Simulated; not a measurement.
# BaSiGe: one candidate of a structure search, part 2 of 3

The task: take a trial cell of BaSiGe to zero force and stress.

DFT PBE, scalar-relativistic, plane waves, PAW. Earlier steps stand in the parts before.

**3. Final relaxation**

Input file input.yaml:

```yaml
crystal:
  lattice:
    - [4.44856109, 0.0, 0.0]
    - [-2.22428055, 3.85256692, 0.0]
    - [0.0, 0.0, 4.40414652]
  atoms:
    - { symbol: Ba, position: [0.0, 0.0, 0.0] }
    - { symbol: Si, position: [0.66666667, 0.33333333, 0.5] }
    - { symbol: Ge, position: [0.33333333, 0.66666667, 0.5] }
basis:
  ecutwfc: 420
kpoints:
  mp_grid: { grid: [12, 12, 10] }
hamiltonian:
  xc: pbe
scf:
  occupations: { method: gaussian, width: 0.1 }
output:
  forces: true
  stress: true
  eigenvalues: true
relax:
  adjacent_minimum: "off"
  f_tol: 0.01
  max_steps: 80
  cell: { stress_tol: 0.05 }
```

On the command line:

```console
> dft run input.yaml --threads 1 --pin off --max-ram 2560MiB --backend cpu --events-out ev --progress --plain --runs-dir out
```

Log:

```text
Warning: RAYON_NUM_THREADS=1 ignored (pool sized by the plan → 1); use --threads N
Engine: dft, x86_64-unknown-linux-gnu
Pseudopotentials: kind: paw
Pseudopotential: Ba, paw, valence charge 10, recommended cutoff 420 eV (normal), Ba.paw
Pseudopotential: Si, paw, valence charge 4, recommended cutoff 420 eV (normal), Si.paw
Pseudopotential: Ge, paw, valence charge 14, recommended cutoff 420 eV (normal), Ge.paw
Functional definition: PBE
  parameter kappa = 0.804
  parameter beta = 0.06672455060314922
  exchange = pbe_x(kappa = kappa, mu = beta*pi^2/3)
  correlation = pbe_c(beta = beta)
Crystal: 3 atoms, lattice volume = 75.480 Å³
Basis set: ecut = 420 eV, 1497 PW (Γ), exchange–correlation on 60×60×60 points (8 copies of the dense FFT grid, shifted against one another)
Bands: 18, of which v1, the nominal top of the filled ones, is band 14 counted from 1 (13 counted from 0)
Symmetry: 12 space group operations
Space group: P-6m2 (ITA 187), of the structure as read, at distance tolerance 4.2e-5 Å
k-points: 114 of 1440 (time reversal used)
Non-local potential: Ba, projectors of the file, l = 0: 3, l = 1: 2, l = 2: 2, l = 3: 2
Non-local potential: Si, projectors of the file, l = 0: 2, l = 1: 2, l = 2: 2
Non-local potential: Ge, projectors of the file, l = 0: 2, l = 1: 2, l = 2: 3, l = 3: 1
PAW form: soft (Blöchl's): semilocal exchange-correlation on the pseudo side does not see the compensation charge
PAW one-centre angular grid: Ba, 194 points (default); XC on 64 Gauss nodes
PAW one-centre angular grid: Si, 110 points (default); XC on 64 Gauss nodes
PAW one-centre angular grid: Ge, 590 points (default); XC on 64 Gauss nodes
Initial density: superposition of atomic densities (neutral atoms: chi_scale 0, normalization atom), corrected by the library's trained network
Initial wavefunctions: pseudopotential atomic-orbital guess
Functional: x = pbe(κ = 0.804, μ = 0.2195149727645171), c = pbe(β = 0.06672455060314922)
SCF iter   1: F=—  HF=-10881.310613 eV  |F-HF|=—  |Δ(HF+E_count)|=         —  Δρ=2.65e-3  dr2=1.50e-2  ethr=1.77e-3  ⟨swp⟩=6.5  Hψ=11379  notcnv=0
preconditioner: auto → Kerker (q_TF=auto, 2.313 Å⁻¹)  [metal: Δε(μ)=0.035 eV  Ē_g=10.014 eV  σ=0.100 eV  W_gap=0.19  n_scr=20 (ndim 8)  ℏωp=17.1 eV  f_vac=0.000  D(μ)=1.15/eV (n_scr^D=8)]
SCF iter   2: F=—  HF=-10881.307724 eV  |F-HF|=—  |Δ(HF+E_count)|=   2.89e-3  Δρ=1.74e-3  dr2=7.40e-3  ethr=5.37e-5  ⟨swp⟩=1.0  Hψ=2965  notcnv=0
SCF iter   3: F=—  HF=-10881.305812 eV  |F-HF|=—  |Δ(HF+E_count)|=   1.91e-3  Δρ=6.60e-4  dr2=4.32e-4  ethr=2.64e-5  ⟨swp⟩=3.0  Hψ=3597  notcnv=0
SCF iter   4: F=—  HF=-10881.305511 eV  |F-HF|=—  |Δ(HF+E_count)|=   3.01e-4  Δρ=3.05e-4  dr2=1.01e-4  ethr=1.54e-6  ⟨swp⟩=2.0  Hψ=3199  notcnv=0
SCF iter   5: F=—  HF=-10881.305525 eV  |F-HF|=—  |Δ(HF+E_count)|=   1.42e-5  Δρ=1.20e-4  dr2=9.03e-6  ethr=3.60e-7  ⟨swp⟩=2.2  Hψ=3549  notcnv=0
SCF iter   6: F=—  HF=-10881.305516 eV  |F-HF|=—  |Δ(HF+E_count)|=   8.69e-6  Δρ=1.91e-5  dr2=2.74e-7  ethr=3.23e-8  ⟨swp⟩=2.1  Hψ=3501  notcnv=0
SCF iter   7: F=-10881.305516 eV  HF=-10881.305516 eV  |F-HF|=2.26e-8  |Δ(HF+E_count)|=   1.45e-7  Δρ=5.55e-6  dr2=2.67e-8  ethr=3.57e-10  ⟨swp⟩=5.6  Hψ=10099  notcnv=0
SCF 1 converged in 7 iterations: F = -10881.305516 eV  dr2 = 2.67e-8
relax step   1: F+E_penalty+E_count = -10881.30551645 eV  Δ(F+E_penalty+E_count) = +0.000e0 eV  max|allowed force component| = 2.228e-16 eV/Å  Δτ_max = 0.0000 Å  P = +3.535 GPa  Ω = 75.480 Å³  (7 SCF iters, dr2 threshold 1.00e-7 eV, accepted)
Crystal: 3 atoms, lattice volume = 79.484 Å³
Basis set: ecut = 420 eV, 1545 PW (Γ), exchange–correlation on 60×60×60 points (8 copies of the dense FFT grid, shifted against one another)
Initial density: handed on by an earlier stage of this run
Initial wavefunctions: those handed on with the density
iter 1 solved again at ethr=5.25e-5 eV; its pass at ethr=3.10e-3 eV (dr2=1.47e-2 eV) is discarded
SCF iter   1: F=—  HF=-10881.445750 eV  |F-HF|=—  |Δ(HF+E_count)|=         —  Δρ=2.68e-3  dr2=1.50e-2  ethr=5.25e-5  ⟨swp⟩=2.0  Hψ=14172  notcnv=0
preconditioner: auto → Kerker (q_TF=auto, 2.293 Å⁻¹)  [metal: Δε(μ)=0.017 eV  Ē_g=9.968 eV  σ=0.100 eV  W_gap=0.10  n_scr=20 (ndim 8)  ℏωp=16.7 eV  f_vac=0.000  D(μ)=1.17/eV (n_scr^D=8)]
SCF iter   2: F=—  HF=-10881.442720 eV  |F-HF|=—  |Δ(HF+E_count)|=   3.03e-3  Δρ=1.70e-3  dr2=6.32e-3  ethr=5.25e-5  ⟨swp⟩=1.3  Hψ=2436  notcnv=0
SCF iter   3: F=—  HF=-10881.441049 eV  |F-HF|=—  |Δ(HF+E_count)|=   1.67e-3  Δρ=4.80e-4  dr2=1.97e-4  ethr=2.26e-5  ⟨swp⟩=2.2  Hψ=2813  notcnv=0
SCF iter   4: F=—  HF=-10881.440953 eV  |F-HF|=—  |Δ(HF+E_count)|=   9.56e-5  Δρ=1.98e-4  dr2=4.06e-5  ethr=7.02e-7  ⟨swp⟩=2.0  Hψ=3564  notcnv=0
SCF iter   5: F=—  HF=-10881.440955 eV  |F-HF|=—  |Δ(HF+E_count)|=   2.25e-6  Δρ=5.79e-5  dr2=9.04e-6  ethr=1.45e-7  ⟨swp⟩=2.2  Hψ=2955  notcnv=0
SCF iter   6: F=—  HF=-10881.440953 eV  |F-HF|=—  |Δ(HF+E_count)|=   1.96e-6  Δρ=1.42e-5  dr2=3.76e-7  ethr=3.23e-8  ⟨swp⟩=2.7  Hψ=3314  notcnv=0
SCF iter   7: F=-10881.440953 eV  HF=-10881.440953 eV  |F-HF|=1.61e-8  |Δ(HF+E_count)|=   4.68e-8  Δρ=4.34e-6  dr2=2.54e-8  ethr=1.07e-9  ⟨swp⟩=7.1  Hψ=11656  notcnv=0
SCF 2 converged in 7 iterations: F = -10881.440953 eV  dr2 = 2.54e-8
relax step   2: F+E_penalty+E_count = -10881.44095333 eV  Δ(F+E_penalty+E_count) = -1.354e-1 eV  max|allowed force component| = 2.107e-16 eV/Å  Δτ_max = 0.0000 Å  P = +1.122 GPa  Ω = 79.484 Å³  energy of the carried Pulay correction = -3.568e-4 eV  (7 SCF iters, dr2 threshold 3.00e-7 eV, accepted)
Crystal: 3 atoms, lattice volume = 81.732 Å³
Basis set: ecut = 420 eV, 1571 PW (Γ), exchange–correlation on 60×60×60 points (8 copies of the dense FFT grid, shifted against one another)
iter 1 solved again at ethr=3.12e-5 eV; its pass at ethr=3.10e-3 eV (dr2=8.74e-3 eV) is discarded
SCF iter   1: F=—  HF=-10881.502328 eV  |F-HF|=—  |Δ(HF+E_count)|=         —  Δρ=2.11e-3  dr2=8.82e-3  ethr=3.12e-5  ⟨swp⟩=2.4  Hψ=16235  notcnv=0
preconditioner: auto → Kerker (q_TF=auto, 2.282 Å⁻¹)  [metal: Δε(μ)=0.037 eV  Ē_g=9.967 eV  σ=0.100 eV  W_gap=0.20  n_scr=20 (ndim 8)  ℏωp=16.4 eV  f_vac=0.000  D(μ)=1.32/eV (n_scr^D=8)]
SCF iter   2: F=—  HF=-10881.500779 eV  |F-HF|=—  |Δ(HF+E_count)|=   1.55e-3  Δρ=1.37e-3  dr2=3.99e-3  ethr=3.12e-5  ⟨swp⟩=1.1  Hψ=2100  notcnv=0
SCF iter   3: F=—  HF=-10881.499834 eV  |F-HF|=—  |Δ(HF+E_count)|=   9.45e-4  Δρ=3.08e-4  dr2=3.89e-5  ethr=1.43e-5  ⟨swp⟩=2.1  Hψ=2734  notcnv=0
SCF iter   4: F=—  HF=-10881.499870 eV  |F-HF|=—  |Δ(HF+E_count)|=   3.65e-5  Δρ=1.58e-4  dr2=1.84e-5  ethr=1.39e-7  ⟨swp⟩=2.4  Hψ=3794  notcnv=0
SCF iter   5: F=—  HF=-10881.499875 eV  |F-HF|=—  |Δ(HF+E_count)|=   4.98e-6  Δρ=5.46e-5  dr2=7.21e-6  ethr=6.56e-8  ⟨swp⟩=2.0  Hψ=3596  notcnv=0
SCF iter   6: F=—  HF=-10881.499873 eV  |F-HF|=—  |Δ(HF+E_count)|=   1.72e-6  Δρ=1.39e-5  dr2=4.57e-7  ethr=2.58e-8  ⟨swp⟩=2.4  Hψ=3403  notcnv=0
SCF iter   7: F=-10881.499873 eV  HF=-10881.499873 eV  |F-HF|=4.97e-8  |Δ(HF+E_count)|=   5.91e-8  Δρ=4.96e-6  dr2=4.53e-8  ethr=1.07e-9  ⟨swp⟩=7.4  Hψ=12461  notcnv=0
SCF 3 converged in 7 iterations: F = -10881.499873 eV  dr2 = 4.53e-8
relax step   3: F+E_penalty+E_count = -10881.49987322 eV  Δ(F+E_penalty+E_count) = -5.892e-2 eV  max|allowed force component| = 1.617e-16 eV/Å  Δτ_max = 0.0000 Å  P = -0.021 GPa  Ω = 81.732 Å³  energy of the carried Pulay correction = -5.562e-4 eV  (7 SCF iters, dr2 threshold 3.00e-7 eV, accepted)
Crystal: 3 atoms, lattice volume = 81.853 Å³
Basis set: ecut = 420 eV, 1583 PW (Γ), exchange–correlation on 60×60×60 points (8 copies of the dense FFT grid, shifted against one another)
iter 1 solved again at ethr=4.60e-6 eV; its pass at ethr=3.10e-3 eV (dr2=1.29e-3 eV) is discarded
SCF iter   1: F=—  HF=-10881.506304 eV  |F-HF|=—  |Δ(HF+E_count)|=         —  Δρ=8.34e-4  dr2=7.92e-4  ethr=4.60e-6  ⟨swp⟩=3.0  Hψ=16288  notcnv=0
preconditioner: auto → Kerker (q_TF=auto, 2.282 Å⁻¹)  [metal: Δε(μ)=0.036 eV  Ē_g=9.982 eV  σ=0.100 eV  W_gap=0.20  n_scr=20 (ndim 8)  ℏωp=16.4 eV  f_vac=0.000  D(μ)=1.59/eV (n_scr^D=8)]
SCF iter   2: F=—  HF=-10881.506215 eV  |F-HF|=—  |Δ(HF+E_count)|=   8.92e-5  Δρ=5.32e-4  dr2=3.59e-4  ethr=2.83e-6  ⟨swp⟩=1.0  Hψ=2057  notcnv=0
SCF iter   3: F=—  HF=-10881.506155 eV  |F-HF|=—  |Δ(HF+E_count)|=   5.97e-5  Δρ=9.00e-5  dr2=4.17e-6  ethr=1.28e-6  ⟨swp⟩=2.0  Hψ=3319  notcnv=0
SCF iter   4: F=—  HF=-10881.506197 eV  |F-HF|=—  |Δ(HF+E_count)|=   4.17e-5  Δρ=2.46e-5  dr2=1.11e-6  ethr=1.49e-8  ⟨swp⟩=2.4  Hψ=3714  notcnv=0
SCF iter   5: F=-10881.506196 eV  HF=-10881.506197 eV  |F-HF|=1.50e-7  |Δ(HF+E_count)|=   1.27e-7  Δρ=1.19e-5  dr2=1.57e-7  ethr=1.07e-9  ⟨swp⟩=8.2  Hψ=13327  notcnv=0
SCF 4 converged in 5 iterations: F = -10881.506196 eV  dr2 = 1.57e-7
relax step   4: F+E_penalty+E_count = -10881.50619640 eV  Δ(F+E_penalty+E_count) = -6.323e-3 eV  max|allowed force component| = 4.452e-16 eV/Å  Δτ_max = 0.0000 Å  P = -0.073 GPa  Ω = 81.853 Å³  energy of the carried Pulay correction = -5.719e-4 eV  (5 SCF iters, dr2 threshold 3.00e-7 eV, accepted)
Crystal: 3 atoms, lattice volume = 81.650 Å³
iter 1 solved again at ethr=1.23e-7 eV; its pass at ethr=3.10e-3 eV (dr2=3.45e-5 eV) is discarded
SCF iter   1: F=—  HF=-10881.506221 eV  |F-HF|=—  |Δ(HF+E_count)|=         —  Δρ=1.27e-4  dr2=3.27e-5  ethr=1.23e-7  ⟨swp⟩=3.0  Hψ=14301  notcnv=0
preconditioner: auto → Kerker (q_TF=auto, 2.283 Å⁻¹)  [metal: Δε(μ)=0.011 eV  Ē_g=9.991 eV  σ=0.100 eV  W_gap=0.06  n_scr=20 (ndim 8)  ℏωp=16.4 eV  f_vac=0.000  D(μ)=1.62/eV (n_scr^D=8)]
SCF iter   2: F=—  HF=-10881.506256 eV  |F-HF|=—  |Δ(HF+E_count)|=   3.46e-5  Δρ=7.84e-5  dr2=1.29e-5  ethr=1.17e-7  ⟨swp⟩=1.8  Hψ=3192  notcnv=0
SCF iter   3: F=—  HF=-10881.506254 eV  |F-HF|=—  |Δ(HF+E_count)|=   2.40e-6  Δρ=2.92e-5  dr2=1.38e-6  ethr=4.59e-8  ⟨swp⟩=2.6  Hψ=3519  notcnv=0
SCF iter   4: F=—  HF=-10881.506253 eV  |F-HF|=—  |Δ(HF+E_count)|=   6.27e-7  Δρ=1.07e-5  dr2=1.86e-7  ethr=4.92e-9  ⟨swp⟩=2.2  Hψ=3598  notcnv=0
SCF iter   5: F=-10881.506253 eV  HF=-10881.506253 eV  |F-HF|=2.62e-9  |Δ(HF+E_count)|=   2.13e-8  Δρ=2.55e-6  dr2=1.04e-8  ethr=8.28e-11  ⟨swp⟩=4.8  Hψ=11124  notcnv=0
SCF 5 converged in 5 iterations: F = -10881.506253 eV  dr2 = 1.04e-8
relax step   5: F+E_penalty+E_count = -10881.50625308 eV  Δ(F+E_penalty+E_count) = -5.669e-5 eV  max|allowed force component| = 2.234e-16 eV/Å  Δτ_max = 0.0000 Å  P = +0.034 GPa  Ω = 81.650 Å³  energy of the carried Pulay correction = -5.555e-4 eV  (5 SCF iters, dr2 threshold 2.32e-8 eV, accepted)
Basis set: ecut = 420 eV, 1583 PW (Γ), exchange–correlation on 60×60×72 points (8 copies of the dense FFT grid, shifted against one another)
Initial wavefunctions: pseudopotential atomic-orbital guess (no wavefunctions were taken with the density)
iter 1 solved again at ethr=8.42e-7 eV; its pass at ethr=3.10e-3 eV (dr2=2.36e-4 eV) is discarded
SCF iter   1: F=—  HF=-10881.489294 eV  |F-HF|=—  |Δ(HF+E_count)|=         —  Δρ=1.66e-3  dr2=1.19e-4  ethr=8.42e-7  ⟨swp⟩=2.3  Hψ=16100  notcnv=0
preconditioner: auto → Kerker (q_TF=auto, 2.283 Å⁻¹)  [metal: Δε(μ)=0.028 eV  Ē_g=9.992 eV  σ=0.100 eV  W_gap=0.15  n_scr=20 (ndim 8)  ℏωp=16.4 eV  f_vac=0.000  D(μ)=1.60/eV (n_scr^D=8)]
SCF iter   2: F=—  HF=-10881.504245 eV  |F-HF|=—  |Δ(HF+E_count)|=   1.50e-2  Δρ=8.41e-4  dr2=1.48e-5  ethr=4.26e-7  ⟨swp⟩=2.1  Hψ=2991  notcnv=0
SCF iter   3: F=—  HF=-10881.508818 eV  |F-HF|=—  |Δ(HF+E_count)|=   4.57e-3  Δρ=2.72e-4  dr2=4.81e-6  ethr=5.30e-8  ⟨swp⟩=2.1  Hψ=3037  notcnv=0
SCF iter   4: F=—  HF=-10881.509309 eV  |F-HF|=—  |Δ(HF+E_count)|=   4.91e-4  Δρ=7.28e-5  dr2=1.76e-6  ethr=1.72e-8  ⟨swp⟩=2.0  Hψ=3229  notcnv=0
SCF iter   5: F=—  HF=-10881.509338 eV  |F-HF|=—  |Δ(HF+E_count)|=   2.86e-5  Δρ=1.50e-5  dr2=3.96e-7  ethr=6.27e-9  ⟨swp⟩=2.1  Hψ=3302  notcnv=0
SCF iter   6: F=—  HF=-10881.509338 eV  |F-HF|=—  |Δ(HF+E_count)|=   5.23e-7  Δρ=3.01e-6  dr2=2.13e-8  ethr=1.41e-9  ⟨swp⟩=2.9  Hψ=3504  notcnv=0
SCF iter   7: F=—  HF=-10881.509338 eV  |F-HF|=—  |Δ(HF+E_count)|=   6.67e-9  Δρ=7.36e-7  dr2=1.55e-9  ethr=7.61e-11  ⟨swp⟩=2.0  Hψ=2908  notcnv=0
SCF iter   8: F=—  HF=-10881.509338 eV  |F-HF|=—  |Δ(HF+E_count)|=  1.53e-10  Δρ=3.52e-7  dr2=3.73e-10  ethr=5.55e-12  ⟨swp⟩=1.6  Hψ=2201  notcnv=0
SCF iter   9: F=—  HF=-10881.509338 eV  |F-HF|=—  |Δ(HF+E_count)|=  4.73e-11  Δρ=1.10e-7  dr2=3.70e-11  ethr=1.33e-12  ⟨swp⟩=2.0  Hψ=2330  notcnv=0
SCF iter  10: F=-10881.509338 eV  HF=-10881.509338 eV  |F-HF|=9.09e-12  |Δ(HF+E_count)|=  7.28e-12  Δρ=1.01e-8  dr2=1.51e-13  ethr=1.00e-12  ⟨swp⟩=5.5  Hψ=9024  notcnv=0
the search or the solves at the SCF's close seem to have found levels that the self-consistency loop had missed (the run counts 1). By its estimate they hold under 1e-12 electrons; where the run keeps them, the occupations were computed again with them
SCF 6 converged in 10 iterations: F = -10881.509338 eV  dr2 = 1.51e-13
relax step   6: F+E_penalty+E_count = -10881.50933830 eV  Δ(F+E_penalty+E_count) = -3.085e-3 eV  max|allowed force component| = 2.467e-16 eV/Å  Δτ_max = 0.0000 Å  P = +0.102 GPa  Ω = 81.650 Å³  stress off target by 2.15e-1 GPa  SCF on the basis re-selected at this cell (its energy is not comparable with the rows above)  (10 SCF iters)
basis re-selected at this cell: Δ(F+E_penalty+E_count) = -3.085e-3 eV, ΔP = +0.068 GPa vs the last step (what re-selecting the basis moved, of the pressure what is left beyond the Pulay correction that the steps carried, after the strain that the cell walked since its last selection, with what the two solves' SCF thresholds leave and, on support functions, any second-order correction that the steps lacked; it is no measure of the basis error at this ecutwfc). The dense FFT grid was sized anew with the basis: this SCF ran on 30×30×36 points, the steps before it on 30×30×30, so part of this shift can come from that change (see relax.cell in the input reference). This SCF's stress stands 2.15e-1 GPa from its target on what of the cell is left free (relax.cell.stress_tol is 5.00e-2 GPa) and its largest allowed force component is 2.47e-16 eV/Å (relax.f_tol is 1.00e-2 eV/Å): not within both, so this SCF does not close the relaxation
Crystal: 3 atoms, lattice volume = 81.840 Å³
iter 1 solved again at ethr=1.46e-7 eV; its pass at ethr=3.10e-3 eV (dr2=4.08e-5 eV) is discarded
SCF iter   1: F=—  HF=-10881.509517 eV  |F-HF|=—  |Δ(HF+E_count)|=         —  Δρ=1.28e-4  dr2=3.85e-5  ethr=1.46e-7  ⟨swp⟩=2.0  Hψ=12535  notcnv=0
preconditioner: auto → Kerker (q_TF=auto, 2.282 Å⁻¹)  [metal: Δε(μ)=0.023 eV  Ē_g=9.986 eV  σ=0.100 eV  W_gap=0.13  n_scr=20 (ndim 8)  ℏωp=16.4 eV  f_vac=0.000  D(μ)=1.64/eV (n_scr^D=8)]
SCF iter   2: F=—  HF=-10881.509488 eV  |F-HF|=—  |Δ(HF+E_count)|=   2.99e-5  Δρ=7.72e-5  dr2=1.43e-5  ethr=1.37e-7  ⟨swp⟩=1.3  Hψ=2305  notcnv=0
SCF iter   3: F=—  HF=-10881.509484 eV  |F-HF|=—  |Δ(HF+E_count)|=   3.31e-6  Δρ=3.60e-5  dr2=1.27e-6  ethr=5.11e-8  ⟨swp⟩=2.0  Hψ=3543  notcnv=0
SCF iter   4: F=-10881.509483 eV  HF=-10881.509483 eV  |F-HF|=2.35e-8  |Δ(HF+E_count)|=   9.35e-7  Δρ=1.09e-5  dr2=9.09e-8  ethr=4.13e-10  ⟨swp⟩=4.0  Hψ=11087  notcnv=0
SCF 7 converged in 4 iterations: F = -10881.509483 eV  dr2 = 9.09e-8
relax step   7: F+E_penalty+E_count = -10881.50948330 eV  Δ(F+E_penalty+E_count) = -1.450e-4 eV  max|allowed force component| = 2.537e-16 eV/Å  Δτ_max = 0.0000 Å  P = +0.007 GPa  Ω = 81.840 Å³  energy of the carried Pulay correction = -1.610e-5 eV  (4 SCF iters, dr2 threshold 1.16e-7 eV, accepted)
iter 1 solved again at ethr=2.10e-7 eV; its pass at ethr=3.10e-3 eV (dr2=5.88e-5 eV) is discarded
SCF iter   1: F=—  HF=-10881.509257 eV  |F-HF|=—  |Δ(HF+E_count)|=         —  Δρ=1.59e-4  dr2=5.62e-7  ethr=2.10e-7  ⟨swp⟩=3.0  Hψ=16898  notcnv=0
SCF iter   2: F=—  HF=-10881.509434 eV  |F-HF|=—  |Δ(HF+E_count)|=   1.77e-4  Δρ=8.07e-5  dr2=1.52e-7  ethr=2.01e-9  ⟨swp⟩=2.3  Hψ=3601  notcnv=0
SCF iter   3: F=—  HF=-10881.509499 eV  |F-HF|=—  |Δ(HF+E_count)|=   6.53e-5  Δρ=1.87e-6  dr2=5.26e-9  ethr=5.43e-10  ⟨swp⟩=2.0  Hψ=2562  notcnv=0
SCF iter   4: F=—  HF=-10881.509499 eV  |F-HF|=—  |Δ(HF+E_count)|=   2.10e-9  Δρ=1.09e-6  dr2=1.13e-9  ethr=1.88e-11  ⟨swp⟩=2.0  Hψ=2779  notcnv=0
SCF iter   5: F=-10881.509499 eV  HF=-10881.509499 eV  |F-HF|=9.09e-12  |Δ(HF+E_count)|=   5.28e-9  Δρ=1.75e-7  dr2=2.26e-11  ethr=1.00e-12  ⟨swp⟩=5.1  Hψ=11141  notcnv=0
SCF 8 converged in 5 iterations: F = -10881.509499 eV  dr2 = 2.26e-11
relax step   8: F+E_penalty+E_count = -10881.50949912 eV  Δ(F+E_penalty+E_count) = -1.582e-5 eV  max|allowed force component| = 2.540e-16 eV/Å  Δτ_max = 0.0000 Å  P = +0.006 GPa  Ω = 81.840 Å³  stress off target by 1.83e-2 GPa  SCF on the basis re-selected at this cell (its energy is not comparable with the rows above)  (5 SCF iters)
basis re-selected at this cell: Δ(F+E_penalty+E_count) = -1.582e-5 eV, ΔP = -0.000 GPa vs the last step (what re-selecting the basis moved, of the pressure what is left beyond the Pulay correction that the steps carried, after the strain that the cell walked since its last selection, with what the two solves' SCF thresholds leave and, on support functions, any second-order correction that the steps lacked; it is no measure of the basis error at this ecutwfc). This SCF's stress stands 1.83e-2 GPa from its target on what of the cell is left free (relax.cell.stress_tol is 5.00e-2 GPa) and its largest allowed force component is 2.54e-16 eV/Å (relax.f_tol is 1.00e-2 eV/Å): within both
SCF converged after 5 iterations
Free energy (F): -10881.509499 eV
Harris-Foulkes:  -10881.509499 eV  (|F-HF|=9.09e-12)
Internal energy: -10881.501293 eV  (E = F + TS)
E sigma→0 (E₀):  -10881.505396 eV
Entropy (-TS):   -0.008206 eV (-2.735 meV/atom)
Fermi energy:    8.674026 eV
--- Per-component energies (eV) ---
  E_band       = -176.314584
  E_kinetic    = 319.235730
  E_local      = -2980.328309  (includes V_loc(G=0)·N_el)
  E_nonlocal   = 500.052322
  E_hartree    = 1290.405111
  E_xc         = -299.076093
  E_vxc        = -247.312948  (∫ρ·V_xc dr)
  E_paw        = -7756.929783  (= ΣΔE_a)
  E_vpaw       = -348.771796  (= ΣTr[D̂ρ^β])
  E_aug_tail   = 0.000340  (compensation charges beyond the density's cutoff)
  E_ewald      = -1954.860611
  E_smearing   = -0.008206  (= −TS)
  E_closure    = -0.000000  (closes the sum)
  Σ components = -10881.509499   (vs F -10881.509499, Δ=0.00e0)
--- Forces (eV/Å), atoms counted from 1 ---
  atom   1  Ba     0.00000000     0.00000000     0.00000000
  atom   2  Si    -0.00000000    -0.00000000     0.00000000
  atom   3  Ge     0.00000000     0.00000000     0.00000000
  max |Σ_I F_I| component: 1.49e-16 eV/Å
--- Stress (GPa, compression-positive) ---
        0.000447       0.000000       0.000000
        0.000000       0.000447       0.000000
        0.000000       0.000000       0.018330
  P = ⅓ Tr σ = 0.0064 GPa (0.064 kbar)
--- Band table (eV; the first three rows and the last of 114) ---
  k-point 0: bands = ["-18.9746", "-15.7061", "-15.7061", "-15.6452", "-15.6452", "-15.6403", "-4.3308", "-4.0239", "-4.0239", "-2.0635", "6.4031", "6.5905", "6.5905", "6.9118", "8.6205", "10.6603", "10.6603", "12.6210"]
  k-point 1: bands = ["-18.9739", "-15.7060", "-15.7060", "-15.6452", "-15.6452", "-15.6402", "-4.3955", "-4.0222", "-4.0222", "-1.9605", "6.4068", "6.6123", "6.6133", "6.6133", "8.9380", "10.4433", "10.4433", "12.3642"]
  k-point 2: bands = ["-18.9722", "-15.7060", "-15.7060", "-15.6453", "-15.6453", "-15.6401", "-4.5453", "-4.0180", "-4.0180", "-1.7056", "5.9845", "6.4924", "6.6755", "6.6755", "9.5748", "10.0395", "10.0395", "11.8719"]
  k-point 113: bands = ["-18.9247", "-15.7054", "-15.7037", "-15.6464", "-15.6448", "-15.6373", "-4.3735", "-4.3645", "-4.3578", "-0.0392", "0.7783", "5.0841", "7.5917", "7.6043", "11.2246", "11.7238", "11.9108", "13.5365"]
--- Relaxed structure (6 steps of the walk, 6 accepted, 2 SCFs on fresh bases) ---
  F+E_penalty+E_count = -10881.50949912 eV   max|allowed force component| = 2.540e-16 eV/Å   (the final SCF, on the basis selected at the relaxed cell)
  cell:  # Å, volume = 81.8402 Å³
    - [4.377175149553644, 2.840427650629043e-9, 0.0]
    - [-2.1885875772367047, 3.7907448749071926, 0.0]
    - [0.0, 0.0, 4.932288261557189]
  atoms:
    - { symbol: Ba, position: [-1.6813157170865708e-34, -6.24885299255066e-34, 0.0] }
    - { symbol: Si, position: [0.6666666666666667, 0.33333333333333326, 0.49999999999999994] }
    - { symbol: Ge, position: [0.3333333333333333, 0.6666666666666666, 0.49999999999999994] }
```

Run time: 4.1 min. Hardware: 1 thread of Intel Xeon Platinum 8375C at 2.90GHz (Ice Lake), shared host; peak memory 0.61 GiB.

Relaxation path:

| step | energy from step 1 (eV/cell) | largest force component (eV/Å) | pressure (GPa) | volume (Å³) |
| --- | --- | --- | --- | --- |
| 1 | 0.0000 | 0.0000 | 3.53 | 75.48 |
| 2 | -0.1354 | 0.0000 | 1.12 | 79.48 |
| 3 | -0.1944 | 0.0000 | -0.02 | 81.73 |
| 4 | -0.2007 | 0.0000 | -0.07 | 81.85 |
| 5 | -0.2007 | 0.0000 | 0.03 | 81.65 |
| 6 | -0.2038 | 0.0000 | 0.10 | 81.65 |
| 7 | -0.2040 | 0.0000 | 0.01 | 81.84 |
| 8 | -0.2040 | 0.0000 | 0.01 | 81.84 |

Step 1 is the start. Steps 6, 8 each repeat the geometry before them on a plane-wave basis chosen anew, so the energy can jump there without any move.

|  | before | after | change |
| --- | --- | --- | --- |
| a (Å) | 4.449 | 4.377 | -1.6 % |
| b (Å) | 4.449 | 4.377 | -1.6 % |
| c (Å) | 4.404 | 4.932 | +12.0 % |
| volume (Å³/atom) | 25.16 | 27.28 | +8.4 % |
| shortest distance (Å) | 2.568 | 2.527 | -1.6 % |
| space group (0.01 Å) | P-6m2 | P-6m2 | same |

The run keeps the 12 symmetry operations of the start, so it could not have lowered the symmetry.

(Part 2 of 3 ends here.)
